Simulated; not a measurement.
# An interface of BeTe on ZnS

This session takes ZnS and sets out to strain BeTe to the base's plane, then build the interface, and read its line-up and energy.

The COD entry's cell or inner coordinates are ideal or old and differ from later refinements, so a difference from it is no clean test against experiment.

Computed with an electronic-structure code (DFT r2SCAN, scalar-relativistic, plane waves, PAW, unless a step's input says otherwise).

5 further runs of the same task are left out: 1 that didn't finish, 4 set aside as unsound or not needed.

**1. Starting point**

The structure is cubic, space group F-43m (No. 216). Conventional cell: a = 5.389 Å, b = 5.389 Å, c = 5.389 Å, α = 90.00°, β = 90.00°, γ = 90.00°. Zn (site symmetry -43m) has 4 S at 2.33 Å in its first shell of neighbours. S (site symmetry -43m) is surrounded by 4 Zn at 2.33 Å.

As a file:

```
Zn S
1.0
     0.00000    2.69451    2.69451
     2.69451    0.00000    2.69451
     2.69451    2.69451    0.00000
Zn S
1 1
Direct
  0.00000 0.00000 0.00000
  0.75000 0.75000 0.75000
```

It is the result of an earlier relaxation at this level (volume 19.56 Å³/atom; gap on the mesh: 2.70 eV).

**2. The film's bulk: BeTe**

Relaxed beforehand at this level: -3544.5447 eV/atom, gap on the mesh 2.37 eV.

```
CELL_PARAMETERS angstrom
0.00000 -2.82847 -2.82847
2.82847 0.00000 -2.82847
2.82847 -2.82847 0.00000
ATOMIC_POSITIONS crystal
Be 0.00000 0.00000 0.00000
Te 0.75000 0.75000 0.75000
```


**3. BeTe strained to the base's plane**

The (111) plane of BeTe is fitted to the (111) plane of ZnS, a strain of -4.7 % along x and -4.7 % along y; the third vector and the atoms relax.

input.yaml

```yaml
crystal:
  lattice:
    - [3.8106171026, 0.0, 0.0]
    - [-1.9053085513, 3.300091215, 0.0]
    - [1.9053085513, -1.100030405, 3.4618450315]
  atoms:
    - { symbol: Be, position: [0.0, 0.0, 0.0] }
    - { symbol: Te, position: [0.75, 0.25, 0.75] }
basis:
  ecutwfc: 500
kpoints:
  mp_grid: { grid: [9, 9, 8] }
hamiltonian:
  xc: r2scan
scf:
  occupations: { method: gaussian, width: 0.02 }
output:
  forces: true
  stress: true
  eigenvalues: true
relax:
  adjacent_minimum: "off"
  f_tol: 0.01
  max_steps: 50
  cell: { fix: [a, b, gamma], stress_tol: 0.1 }
```

On the command line:

```console
$ dft run input.yaml --threads 2 --pin off --max-ram 5120MiB --backend cpu --events-out ev --progress --plain --runs-dir out
```

The log of the run:

```text
Warning: crystal.symmetry: narrowed to the stabiliser of the k-point mesh — unitary ops 6 → 2; excluded 4 operations that carry a point of the 9×9×8 mesh (shift [0, 0, 0]) off the mesh (the run samples exactly the mesh kpoints.mp_grid names, as under crystal.symmetry.detect: false, and its converged state has the mesh's symmetry, not the crystal's; ε∞, the Born charges and the force constants of a linear response (`dielectric:` by the response, `phonons.method: dfpt`) are averaged over those of the crystal's operations that the state keeps within a tolerance, where `mesh_tensors`, `unaveraged_element` or `gamma_mean_max_change_ev_ang2` stands beside them; a row that `dielectric.field_direction` solves alone is averaged likewise, with nothing beside; a Γ-centred mesh of equal divisions is mapped onto itself by every operation and keeps the whole group, as does a half-shifted one under kpoints.further_shifts: images)
Warning: RAYON_NUM_THREADS=2 ignored (pool sized by the plan → 2); use --threads N
Engine: dft, x86_64-unknown-linux-gnu
Pseudopotentials: kind: paw
Pseudopotential: Be, paw, valence charge 2, recommended cutoff 500 eV (meta_gga), Be.paw
Pseudopotential: Te, paw, valence charge 16, recommended cutoff 500 eV (meta_gga), Te.paw
Functional definition: r2SCAN
  parameter k0 = 0.174
  parameter k1 = 0.065
  parameter a1 = 4.9479
  exchange = r2scan_x(k0 = k0, k1 = k1, a1 = a1)
  correlation = r2scan_c
Crystal: 2 atoms, lattice volume = 43.534 Å³
Basis set: ecut = 500 eV, 1129 PW (Γ), exchange–correlation on 120×120×120 points (64 copies of the dense FFT grid, shifted against one another)
Bands: 13, of which v1, the nominal top of the filled ones, is band 9 counted from 1 (8 counted from 0)
Symmetry: 2 space group operations
k-points: 185 of 648 (time reversal used)
Non-local potential: Be, projectors of the file, l = 0: 2, l = 1: 2, l = 2: 1
Non-local potential: Te, projectors of the file, l = 0: 2, l = 1: 2, l = 2: 2, l = 3: 2
PAW form: soft (Blöchl's): semilocal exchange-correlation on the pseudo side does not see the compensation charge
PAW frozen core: Be, regenerated for the run's functional (the file was generated under x = pbe(κ = 0.804, μ = 0.2195149727645171), c = pbe(β = 0.06672455060314922))
PAW frozen core: Te, regenerated for the run's functional (the file was generated under x = pbe(κ = 0.804, μ = 0.2195149727645171), c = pbe(β = 0.06672455060314922))
PAW one-centre angular grid: Be, 302 points (default); XC on 255 of its mesh's 2635 points in the sphere
PAW one-centre angular grid: Te, 590 points (default); XC on 160 Gauss nodes
Initial density: superposition of atomic densities (neutral atoms: chi_scale 0, normalization atom), corrected by the library's trained network
Initial wavefunctions: pseudopotential atomic-orbital guess
Functional: x = r2scan, c = r2scan; τ floored in thin density (d = 2e-4 eV/Å³)
SCF iter   1: F=—  HF=-7088.909466 eV  |F-HF|=—  |Δ(HF+E_count)|=         —  Δρ=3.68e-3  dr2=9.37e-3  dr2_τ=1.90e-2  ethr=1.77e-3  ⟨swp⟩=6.4  Hψ=15766  notcnv=0
preconditioner: auto → none  [insulator: Δε(μ)=1.895 eV  Ē_g=11.131 eV  σ=0.020 eV  W_gap=1.00  n_scr=14 (ndim 8)  ℏωp=15.9 eV  f_vac=0.009  D(μ)=0.00/eV (n_scr^D=0)  ε∞_Penn≈3.0]
SCF iter   2: F=—  HF=-7088.944026 eV  |F-HF|=—  |Δ(HF+E_count)|=   3.46e-2  Δρ=1.75e-3  dr2=1.00e-3  dr2_τ=3.17e-5  ethr=5.21e-5  ⟨swp⟩=3.0  Hψ=6067  notcnv=0
SCF iter   3: F=—  HF=-7088.944740 eV  |F-HF|=—  |Δ(HF+E_count)|=   7.15e-4  Δρ=6.23e-4  dr2=1.12e-4  dr2_τ=3.61e-6  ethr=5.57e-6  ⟨swp⟩=2.1  Hψ=4698  notcnv=0
SCF iter   4: F=—  HF=-7088.944823 eV  |F-HF|=—  |Δ(HF+E_count)|=   8.29e-5  Δρ=1.46e-4  dr2=4.84e-6  dr2_τ=2.02e-7  ethr=6.20e-7  ⟨swp⟩=2.0  Hψ=3145  notcnv=0
SCF iter   5: F=—  HF=-7088.944827 eV  |F-HF|=—  |Δ(HF+E_count)|=   3.41e-6  Δρ=3.18e-5  dr2=2.90e-7  dr2_τ=1.59e-8  ethr=2.69e-8  ⟨swp⟩=2.0  Hψ=3190  notcnv=0
SCF iter   6: F=-7088.944827 eV  HF=-7088.944827 eV  |F-HF|=1.88e-8  |Δ(HF+E_count)|=   2.79e-7  Δρ=8.02e-6  dr2=2.18e-8  dr2_τ=8.77e-10  ethr=5.56e-10  ⟨swp⟩=6.6  Hψ=11951  notcnv=0
SCF 1 converged in 6 iterations: F = -7088.944827 eV  dr2 = 2.18e-8
relax step   1: F+E_penalty+E_count = -7088.94482701 eV  Δ(F+E_penalty+E_count) = +0.000e0 eV  max|allowed force component| = 3.634e-1 eV/Å  Δτ_max = 0.0000 Å  P = +3.588 GPa  Ω = 43.534 Å³  fix = [a, b, gamma]  reactions: a +7.957, b +7.957 GPa; gamma -4.595 GPa/rad  (6 SCF iters, dr2 threshold 1.00e-7 eV, accepted)
Crystal: 2 atoms, lattice volume = 41.412 Å³
Basis set: ecut = 500 eV, 1033 PW (Γ), exchange–correlation on 120×120×120 points (64 copies of the dense FFT grid, shifted against one another)
Initial density: handed on by an earlier stage of this run
Initial wavefunctions: those handed on with the density
iter 1 solved again at ethr=1.03e-4 eV; its pass at ethr=3.10e-3 eV (dr2=1.86e-2 eV) is discarded
SCF iter   1: F=—  HF=-7088.973964 eV  |F-HF|=—  |Δ(HF+E_count)|=         —  Δρ=6.07e-3  dr2=1.91e-2  dr2_τ=2.14e-2  ethr=1.03e-4  ⟨swp⟩=1.8  Hψ=19412  notcnv=0
preconditioner: auto → none  [insulator: Δε(μ)=1.740 eV  Ē_g=11.378 eV  σ=0.020 eV  W_gap=1.00  n_scr=14 (ndim 8)  ℏωp=16.3 eV  f_vac=0.003  D(μ)=0.00/eV (n_scr^D=0)  ε∞_Penn≈3.1]
SCF iter   2: F=—  HF=-7088.983104 eV  |F-HF|=—  |Δ(HF+E_count)|=   9.14e-3  Δρ=2.80e-3  dr2=2.84e-3  dr2_τ=4.08e-5  ethr=1.03e-4  ⟨swp⟩=2.9  Hψ=4320  notcnv=0
SCF iter   3: F=—  HF=-7088.983635 eV  |F-HF|=—  |Δ(HF+E_count)|=   5.31e-4  Δρ=6.92e-4  dr2=1.41e-4  dr2_τ=5.13e-6  ethr=1.58e-5  ⟨swp⟩=2.8  Hψ=3815  notcnv=0
SCF iter   4: F=—  HF=-7088.983684 eV  |F-HF|=—  |Δ(HF+E_count)|=   4.90e-5  Δρ=1.38e-4  dr2=5.70e-6  dr2_τ=1.42e-7  ethr=7.81e-7  ⟨swp⟩=2.7  Hψ=3795  notcnv=0
SCF iter   5: F=-7088.983687 eV  HF=-7088.983687 eV  |F-HF|=1.04e-7  |Δ(HF+E_count)|=   2.84e-6  Δρ=2.48e-5  dr2=1.65e-7  dr2_τ=6.65e-9  ethr=1.11e-9  ⟨swp⟩=4.8  Hψ=13729  notcnv=0
SCF 2 converged in 5 iterations: F = -7088.983687 eV  dr2 = 1.65e-7
relax step   2: F+E_penalty+E_count = -7088.98368677 eV  Δ(F+E_penalty+E_count) = -3.886e-2 eV  max|allowed force component| = 1.648e-1 eV/Å  Δτ_max = 0.0370 Å  P = +6.276 GPa  Ω = 41.412 Å³  energy of the carried Pulay correction = +1.923e-4 eV  fix = [a, b, gamma]  reactions: a +8.394, b +8.394 GPa; gamma -4.847 GPa/rad  (5 SCF iters, dr2 threshold 2.00e-7 eV, accepted)
Crystal: 2 atoms, lattice volume = 42.001 Å³
Basis set: ecut = 500 eV, 1039 PW (Γ), exchange–correlation on 120×120×120 points (64 copies of the dense FFT grid, shifted against one another)
iter 1 solved again at ethr=9.20e-6 eV; its pass at ethr=3.10e-3 eV (dr2=1.66e-3 eV) is discarded
SCF iter   1: F=—  HF=-7088.984931 eV  |F-HF|=—  |Δ(HF+E_count)|=         —  Δρ=1.80e-3  dr2=1.70e-3  dr2_τ=2.02e-3  ethr=9.20e-6  ⟨swp⟩=2.0  Hψ=19955  notcnv=0
preconditioner: auto → none  [insulator: Δε(μ)=1.884 eV  Ē_g=11.306 eV  σ=0.020 eV  W_gap=1.00  n_scr=14 (ndim 8)  ℏωp=16.2 eV  f_vac=0.009  D(μ)=0.00/eV (n_scr^D=0)  ε∞_Penn≈3.1]
SCF iter   2: F=—  HF=-7088.986919 eV  |F-HF|=—  |Δ(HF+E_count)|=   1.99e-3  Δρ=8.55e-4  dr2=2.70e-4  dr2_τ=3.76e-6  ethr=9.20e-6  ⟨swp⟩=2.0  Hψ=3885  notcnv=0
SCF iter   3: F=—  HF=-7088.986968 eV  |F-HF|=—  |Δ(HF+E_count)|=   4.83e-5  Δρ=1.97e-4  dr2=1.15e-5  dr2_τ=5.25e-7  ethr=1.50e-6  ⟨swp⟩=2.1  Hψ=3150  notcnv=0
SCF iter   4: F=—  HF=-7088.986971 eV  |F-HF|=—  |Δ(HF+E_count)|=   3.83e-6  Δρ=4.13e-5  dr2=5.74e-7  dr2_τ=2.46e-8  ethr=6.41e-8  ⟨swp⟩=2.7  Hψ=4070  notcnv=0
SCF iter   5: F=-7088.986972 eV  HF=-7088.986972 eV  |F-HF|=8.36e-9  |Δ(HF+E_count)|=   2.15e-7  Δρ=9.00e-6  dr2=2.32e-8  dr2_τ=1.08e-9  ethr=1.11e-9  ⟨swp⟩=6.2  Hψ=12008  notcnv=0
SCF 3 converged in 5 iterations: F = -7088.986972 eV  dr2 = 2.32e-8
relax step   3: F+E_penalty+E_count = -7088.98697165 eV  Δ(F+E_penalty+E_count) = -3.285e-3 eV  max|allowed force component| = 6.542e-2 eV/Å  Δτ_max = 0.0117 Å  P = +5.322 GPa  Ω = 42.001 Å³  energy of the carried Pulay correction = +1.380e-4 eV  fix = [a, b, gamma]  reactions: a +8.311, b +8.311 GPa; gamma -4.799 GPa/rad  (5 SCF iters, dr2 threshold 2.00e-7 eV, accepted)
Crystal: 2 atoms, lattice volume = 41.855 Å³
iter 1 solved again at ethr=6.01e-7 eV; its pass at ethr=3.10e-3 eV (dr2=1.08e-4 eV) is discarded
SCF iter   1: F=—  HF=-7088.987411 eV  |F-HF|=—  |Δ(HF+E_count)|=         —  Δρ=5.03e-4  dr2=1.19e-4  dr2_τ=1.94e-4  ethr=6.01e-7  ⟨swp⟩=2.0  Hψ=18562  notcnv=0
preconditioner: auto → none  [insulator: Δε(μ)=1.839 eV  Ē_g=11.325 eV  σ=0.020 eV  W_gap=1.00  n_scr=14 (ndim 8)  ℏωp=16.2 eV  f_vac=0.006  D(μ)=0.00/eV (n_scr^D=0)  ε∞_Penn≈3.1]
SCF iter   2: F=—  HF=-7088.987542 eV  |F-HF|=—  |Δ(HF+E_count)|=   1.31e-4  Δρ=2.47e-4  dr2=2.09e-5  dr2_τ=3.30e-7  ethr=6.01e-7  ⟨swp⟩=2.0  Hψ=3189  notcnv=0
SCF iter   3: F=—  HF=-7088.987546 eV  |F-HF|=—  |Δ(HF+E_count)|=   4.50e-6  Δρ=5.53e-5  dr2=9.01e-7  dr2_τ=4.73e-8  ethr=1.16e-7  ⟨swp⟩=2.1  Hψ=3157  notcnv=0
SCF iter   4: F=-7088.987546 eV  HF=-7088.987546 eV  |F-HF|=9.77e-9  |Δ(HF+E_count)|=   2.54e-7  Δρ=1.07e-5  dr2=3.74e-8  dr2_τ=1.45e-9  ethr=1.11e-9  ⟨swp⟩=6.8  Hψ=12937  notcnv=0
SCF 4 converged in 4 iterations: F = -7088.987546 eV  dr2 = 3.74e-8
relax step   4: F+E_penalty+E_count = -7088.98754629 eV  Δ(F+E_penalty+E_count) = -5.746e-4 eV  max|allowed force component| = 1.536e-3 eV/Å  Δτ_max = 0.0040 Å  P = +5.528 GPa  Ω = 41.855 Å³  energy of the carried Pulay correction = +1.514e-4 eV  fix = [a, b, gamma]  reactions: a +8.298, b +8.298 GPa; gamma -4.792 GPa/rad  (4 SCF iters, dr2 threshold 2.00e-7 eV, accepted)
Initial wavefunctions: pseudopotential atomic-orbital guess (no wavefunctions were taken with the density)
iter 1 solved again at ethr=1.35e-6 eV; its pass at ethr=3.10e-3 eV (dr2=2.43e-4 eV) is discarded
SCF iter   1: F=—  HF=-7088.987426 eV  |F-HF|=—  |Δ(HF+E_count)|=         —  Δρ=2.32e-5  dr2=6.14e-8  dr2_τ=2.04e-7  ethr=1.35e-6  ⟨swp⟩=2.1  Hψ=21268  notcnv=0
eigensolver tolerance schedule: the retry pair's looser diagonalisation over-reported the residual by 3963.82 of it (diagonalisation noise at an unbounded share of the residual, at the tolerance the schedule requests for it); recorded, not acted on — ethr = c·dr2/N_el stays at c = 1.0e-1
preconditioner: auto → none  [insulator: Δε(μ)=1.845 eV  Ē_g=11.325 eV  σ=0.020 eV  W_gap=1.00  n_scr=14 (ndim 8)  ℏωp=16.2 eV  f_vac=0.007  D(μ)=0.00/eV (n_scr^D=0)  ε∞_Penn≈3.1]
SCF iter   2: F=—  HF=-7088.987426 eV  |F-HF|=—  |Δ(HF+E_count)|=   1.04e-7  Δρ=1.14e-5  dr2=1.26e-8  dr2_τ=2.06e-9  ethr=3.41e-10  ⟨swp⟩=3.0  Hψ=4527  notcnv=0
SCF iter   3: F=—  HF=-7088.987426 eV  |F-HF|=—  |Δ(HF+E_count)|=   4.15e-8  Δρ=2.64e-6  dr2=1.02e-9  dr2_τ=1.23e-10  ethr=7.02e-11  ⟨swp⟩=2.0  Hψ=3145  notcnv=0
SCF iter   4: F=-7088.987426 eV  HF=-7088.987426 eV  |F-HF|=1.91e-11  |Δ(HF+E_count)|=   2.16e-9  Δρ=2.56e-7  dr2=1.80e-11  dr2_τ=9.89e-13  ethr=1.00e-12  ⟨swp⟩=4.4  Hψ=11011  notcnv=0
SCF 5 converged in 4 iterations: F = -7088.987426 eV  dr2 = 1.80e-11
relax step   5: F+E_penalty+E_count = -7088.98742604 eV  Δ(F+E_penalty+E_count) = +1.203e-4 eV  max|allowed force component| = 1.523e-3 eV/Å  Δτ_max = 0.0000 Å  P = +5.526 GPa  Ω = 41.855 Å³  fix = [a, b, gamma]  reactions: a +8.298, b +8.298 GPa; gamma -4.792 GPa/rad  stress off target by 1.87e-2 GPa on what of the cell is left free  SCF on the basis re-selected at this cell (its energy is not comparable with the rows above)  (4 SCF iters)
basis re-selected at this cell: Δ(F+E_penalty+E_count) = +1.203e-4 eV, ΔP = -0.002 GPa vs the last step (what re-selecting the basis moved, of the pressure what is left beyond the Pulay correction that the steps carried, after the strain that the cell walked since its last selection, with what the two solves' SCF thresholds leave and, on support functions, any second-order correction that the steps lacked; it is no measure of the basis error at this ecutwfc). This SCF's stress stands 1.87e-2 GPa from its target on what of the cell is left free (relax.cell.stress_tol is 1.00e-1 GPa) and its largest allowed force component is 1.52e-3 eV/Å (relax.f_tol is 1.00e-2 eV/Å): within both
SCF converged after 4 iterations
Free energy (F): -7088.987426 eV
Harris-Foulkes:  -7088.987426 eV  (|F-HF|=1.91e-11)
Internal energy: -7088.987426 eV  (E = F + TS)
E sigma→0 (E₀):  -7088.987426 eV
Fermi energy:    9.335197 eV
--- Per-component energies (eV) ---
  E_band       = -267.276953
  E_kinetic    = 201.430238
  E_local      = -1315.882533  (includes V_loc(G=0)·N_el)
  E_nonlocal   = -305.240996
  E_hartree    = 836.660689
  E_xc         = -134.400861
  E_vxc        = -134.169460  (∫ρ·V_xc dr)
  E_paw        = -4748.265494  (= ΣΔE_a)
  E_vpaw       = -394.322004  (= ΣTr[D̂ρ^β])
  E_aug_tail   = -0.000040  (compensation charges beyond the density's cutoff)
  E_vtau       = 7.586489  (kinetic-family band-sum trace: ∫τ·v_τ [+ j·A + Jᵃ·Aᵃ] dr)
  E_ewald      = -1623.561258
  E_core_change = 0.272828  (= ΣΔE_core)
  E_smearing   = -0.000000  (= −TS)
  E_closure    = 0.000000  (closes the sum)
  Σ components = -7088.987426   (vs F -7088.987426, Δ=0.00e0)
--- Forces (eV/Å), atoms counted from 1 ---
  atom   1  Be    -0.00001197     0.00000691    -0.00152090
  atom   2  Te     0.00001200    -0.00000693     0.00152587
  max |Σ_I F_I| component: 4.97e-6 eV/Å
--- Stress (GPa, compression-positive) ---
        8.297356       0.000964       0.000473
        0.000964       8.298470      -0.000273
        0.000474      -0.000274      -0.018666
  P = ⅓ Tr σ = 5.5257 GPa (55.257 kbar)
--- Band table (eV; the first three rows and the last of 185) ---
  k-point 0: bands = ["-29.0199", "-29.0143", "-29.0143", "-28.9909", "-28.9909", "-5.1000", "7.6850", "8.4127", "8.4128", "11.4326", "12.3722", "12.3726", "13.4494"]
  k-point 1: bands = ["-29.0194", "-29.0136", "-29.0136", "-28.9910", "-28.9909", "-4.9516", "6.2774", "8.1872", "8.1872", "12.4102", "12.7089", "12.7093", "13.9903"]
  k-point 2: bands = ["-29.0182", "-29.0120", "-29.0120", "-28.9912", "-28.9911", "-4.5428", "4.1829", "7.7554", "7.7555", "12.6419", "13.2646", "13.2647", "15.9983"]
  k-point 184: bands = ["-29.0179", "-29.0085", "-29.0065", "-28.9928", "-28.9850", "-2.8683", "2.5510", "4.4311", "5.5787", "10.8751", "11.5668", "18.2021", "18.3598"]
--- Relaxed structure (4 steps of the walk, 4 accepted, 1 SCFs on fresh bases) ---
  F+E_penalty+E_count = -7088.98742604 eV   max|allowed force component| = 1.523e-3 eV/Å   (the final SCF, on the basis selected at the relaxed cell)
  cell:  # Å, volume = 41.8549 Å³
    - [3.8106171006049583, 1.1694859939014414e-9, 0.00012424834580251142]
    - [-1.9053085492896746, 3.3000912138040395, -0.00012424834580252708]
    - [1.9054214263066889, -1.100095573397848, 3.3284059703864735]
  atoms:
    - { symbol: Be, position: [-0.00282947280266422, 0.0028294728026642185, 0.0084775926134947] }
    - { symbol: Te, position: [0.7528294728026644, 0.24717052719733582, 0.7415224073865053] }
```

Wall time 37 s (2 threads of Intel Xeon 6975P-C (Granite Rapids), shared host); peak memory 0.63 GiB.

Step by step:

```csv
step,energy from step 1 (eV/cell),largest force component (eV/Å),pressure (GPa),volume (Å³)
1,0.0000,0.3634,3.59,43.53
2,-0.0389,0.1648,6.28,41.41
3,-0.0421,0.0654,5.32,42.00
4,-0.0427,0.0015,5.53,41.85
5,-0.0426,0.0015,5.53,41.85
```

Step 1 is the start. Step 5 repeats the geometry before it on a plane-wave basis chosen anew for that cell, so its energy need not be comparable with the rows above.

Lengths and angles in the start's conventional setting:

|  | before | after | change |
| --- | --- | --- | --- |
| a (Å) | 3.811 | 3.811 | 0.0 % |
| b (Å) | 3.811 | 3.811 | 0.0 % |
| c (Å) | 10.386 | 9.985 | -3.9 % |
| volume (Å³/atom) | 21.77 | 20.93 | -3.9 % |
| shortest distance (Å) | 2.364 | 2.373 | +0.4 % |
| space group (0.01 Å) | R3m | R3m | same |

**4. Variant: symmetry.detect false**

input.yaml

```yaml
crystal:
  lattice:
    - [3.8106171006, 1.2e-09, 0.0001242483]
    - [-1.9053085493, 3.3000912138, -0.0001242483]
    - [1.9054214263, -1.1000955734, 3.3284059704]
  atoms:
    - { symbol: Be, position: [-0.0028294728, 0.0028294728, 0.0084775926] }
    - { symbol: Te, position: [0.7528294728, 0.2471705272, 0.7415224074] }
  symmetry: { detect: false }
basis:
  ecutwfc: 500
kpoints:
  mp_grid: { grid: [9, 9, 8] }
hamiltonian:
  xc: r2scan
scf:
  occupations: { method: gaussian, width: 0.02 }
output:
  forces: true
  eigenvalues: true
  stress: true
```

On the command line:

```console
$ dft run input.yaml --threads 2 --pin off --max-ram 5120MiB --backend cpu --events-out ev --progress --plain --runs-dir out
```

The log of the run, cut to the lines that bear on the results:

```text
Warning: RAYON_NUM_THREADS=2 ignored (pool sized by the plan → 2); use --threads N
[...]
Pseudopotentials: kind: paw
Pseudopotential: Be, paw, valence charge 2, recommended cutoff 500 eV (meta_gga), Be.paw
Pseudopotential: Te, paw, valence charge 16, recommended cutoff 500 eV (meta_gga), Te.paw
Functional definition: r2SCAN
[...]
Crystal: 2 atoms, lattice volume = 41.855 Å³
[...]
  atom   1  Be    -0.00001204     0.00000660    -0.00153114
  atom   2  Te     0.00001226    -0.00000676     0.00145353
[...]
--- Stress (GPa, compression-positive) ---
        8.297404       0.000965       0.000474
        0.000965       8.298515      -0.000273
        0.000474      -0.000275      -0.018482
  P = ⅓ Tr σ = 5.5258 GPa (55.258 kbar)
--- Band table (eV; the first three rows and the last of 325) ---
  k-point 0: bands = ["-29.0200", "-29.0144", "-29.0143", "-28.9910", "-28.9909", "-5.1000", "7.6850", "8.4127", "8.4128", "11.4325", "12.3722", "12.3725", "13.4493"]
[...]
```

Wall time 12 s (2 threads of Intel Xeon 6975P-C (Granite Rapids), shared host); peak memory 0.69 GiB.

```csv
run,ending,energy change,pressure (GPa),gap (eV),force (eV/Å),cycles,time
step 3,converged,0,5.5,1.84,0.00,-,37 s
variant,converged,0.0 meV/atom,5.5,1.84,0.00,6,12 s
```

With the changed use of symmetry the energy agrees within 0.5 meV/atom.

The pressure that remains comes from the held plane.

**5. Band edges of the strained film**

input.yaml

```yaml
crystal:
  lattice:
    - [3.8106171006, 1.2e-09, 0.0001242483]
    - [-1.9053085493, 3.3000912138, -0.0001242483]
    - [1.9054214263, -1.1000955734, 3.3284059704]
  atoms:
    - { symbol: Be, position: [-0.0028294728, 0.0028294728, 0.0084775926] }
    - { symbol: Te, position: [0.7528294728, 0.2471705272, 0.7415224074] }
basis:
  ecutwfc: 500
kpoints:
  mp_grid: { grid: [9, 9, 8] }
  band_path: { path: [VBM, CBM], npoints: 2 }
hamiltonian:
  xc: r2scan
scf:
  occupations: { method: gaussian, width: 0.02 }
output:
  forces: true
  stress: true
  eigenvalues: true
```

On the command line:

```console
$ dft run input.yaml --threads 2 --pin off --max-ram 5120MiB --backend cpu --events-out ev --progress --plain --runs-dir out
```

The log of the run, cut to the lines that bear on the results:

```text
[...]
SCF converged after 6 iterations
Free energy (F): -7088.987426 eV
[...]
E sigma→0 (E₀):  -7088.987426 eV
Fermi energy:    9.335161 eV
[...]
--- Forces (eV/Å), atoms counted from 1 ---
  atom   1  Be    -0.00001194     0.00000689    -0.00153100
  atom   2  Te     0.00001195    -0.00000690     0.00145403
[...]
--- Stress (GPa, compression-positive) ---
        8.297404       0.000964       0.000473
        0.000964       8.298518      -0.000273
        0.000474      -0.000274      -0.018482
  P = ⅓ Tr σ = 5.5258 GPa (55.258 kbar)
--- Band table (eV; the first three rows and the last of 185) ---
  k-point 0: bands = ["-29.0200", "-29.0144", "-29.0143", "-28.9910", "-28.9909", "-5.1000", "7.6850", "8.4127", "8.4128", "11.4325", "12.3722", "12.3725", "13.4493"]
[...]
```

Run time: 12 s. Hardware: 2 threads of Intel Xeon 6975P-C (Granite Rapids), shared host; peak memory 0.6 GiB.

(Part 1 of 3 ends here.)
